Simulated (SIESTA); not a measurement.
## FeO2 under changes of volume

One of the cells (10.753 Å³/atom); the others are scaled copies at fixed shape and fractional positions:

```
Fe O
1.0
     4.63994    0.00000    0.00000
     0.00000    4.63994    0.00000
     0.00000    0.00000    2.99682
Fe O
2 4
Direct
  0.50000 0.50000 0.50000
  0.00000 0.00000 0.00000
  0.19054 0.80946 0.50000
  0.69054 0.69054 0.00000
  0.30946 0.30946 0.00000
  0.80946 0.19054 0.50000
```

The cell comes from a database or a generator and needn't be the stable form of this composition.

```yaml
Program: SIESTA 5.4.2
Functional: PBEsol
Potentials_or_basis: PseudoDojo 0.4 standard (PBEsol files)
Basis: DZP (energy shift 0.003 Ry; two zetas on semicore shells)
Grid_cutoff: 800 Ry
Energy_shift: 0.003 Ry
k_mesh: 6 × 6 × 9
Occupations: fermi-dirac, width 0.05 eV
Spin: collinear spin, ferromagnetic start
Starting_moments: "[3.0, 3.0, 0.0, 0.0, 0.0, 0.0] μB"
```

| volume (Å³/atom) | energy over the lowest point (meV/atom) | pressure (GPa) | moment (μB per cell) | largest force (eV/Å) |
| --- | --- | --- | --- | --- |
| 9.910 | 0.00 | -16.6 | 5.36 | 0.175 |
| 10.121 | 23.34 | -18.8 | 5.61 | 0.044 |
| 10.331 | 49.16 | -20.1 | 6.01 | 0.088 |
| 10.753 | 101.89 | -21.3 | 6.93 | 0.386 |
| 10.964 | 130.63 | -22.8 | 7.12 | 0.513 |
| 11.175 | ? | ? | ? | ? |

Task: What does the run at 11.175 Å³/atom give?

Result: Energy over the lowest point 161.49 meV/atom; pressure -24.3 GPa; moment 7.27 μB per cell; largest force 0.611 eV/Å.

Worked out: A Birch-Murnaghan fit of order 3 (a polynomial in V^(-2/3)) to the other rows has no minimum within the range. It gives 159.97 meV/atom at 11.175 Å³/atom, against the run's 161.49, and -dE/dV = -22.8 GPa, against -24.3. A parabola through the other rows of the moment, of slope 1.85 μB per Å³/atom there, extrapolates to 7.58 μB, against the run's 7.27.

Energies are extrapolated to zero smearing.

Caveats: short orbitals over semicore shells can move pressures by several GPa; the basis of atomic orbitals isn't converged, which shifts pressures, moduli and gaps; only a ferromagnetic start was run, and an antiferromagnetic order may lie lower in energy.

Run times: 6 timed runs behind this (PBEsol single point; inputs of 6 atoms) took 3.2 to 4.4 min of wall time each (median 3.9 min), on one thread of Arm Neoverse V1. Launch command of the longest: `siesta FeO2.fdf > FeO2.out 2>&1`. The hosts were shared, so the times are rough.
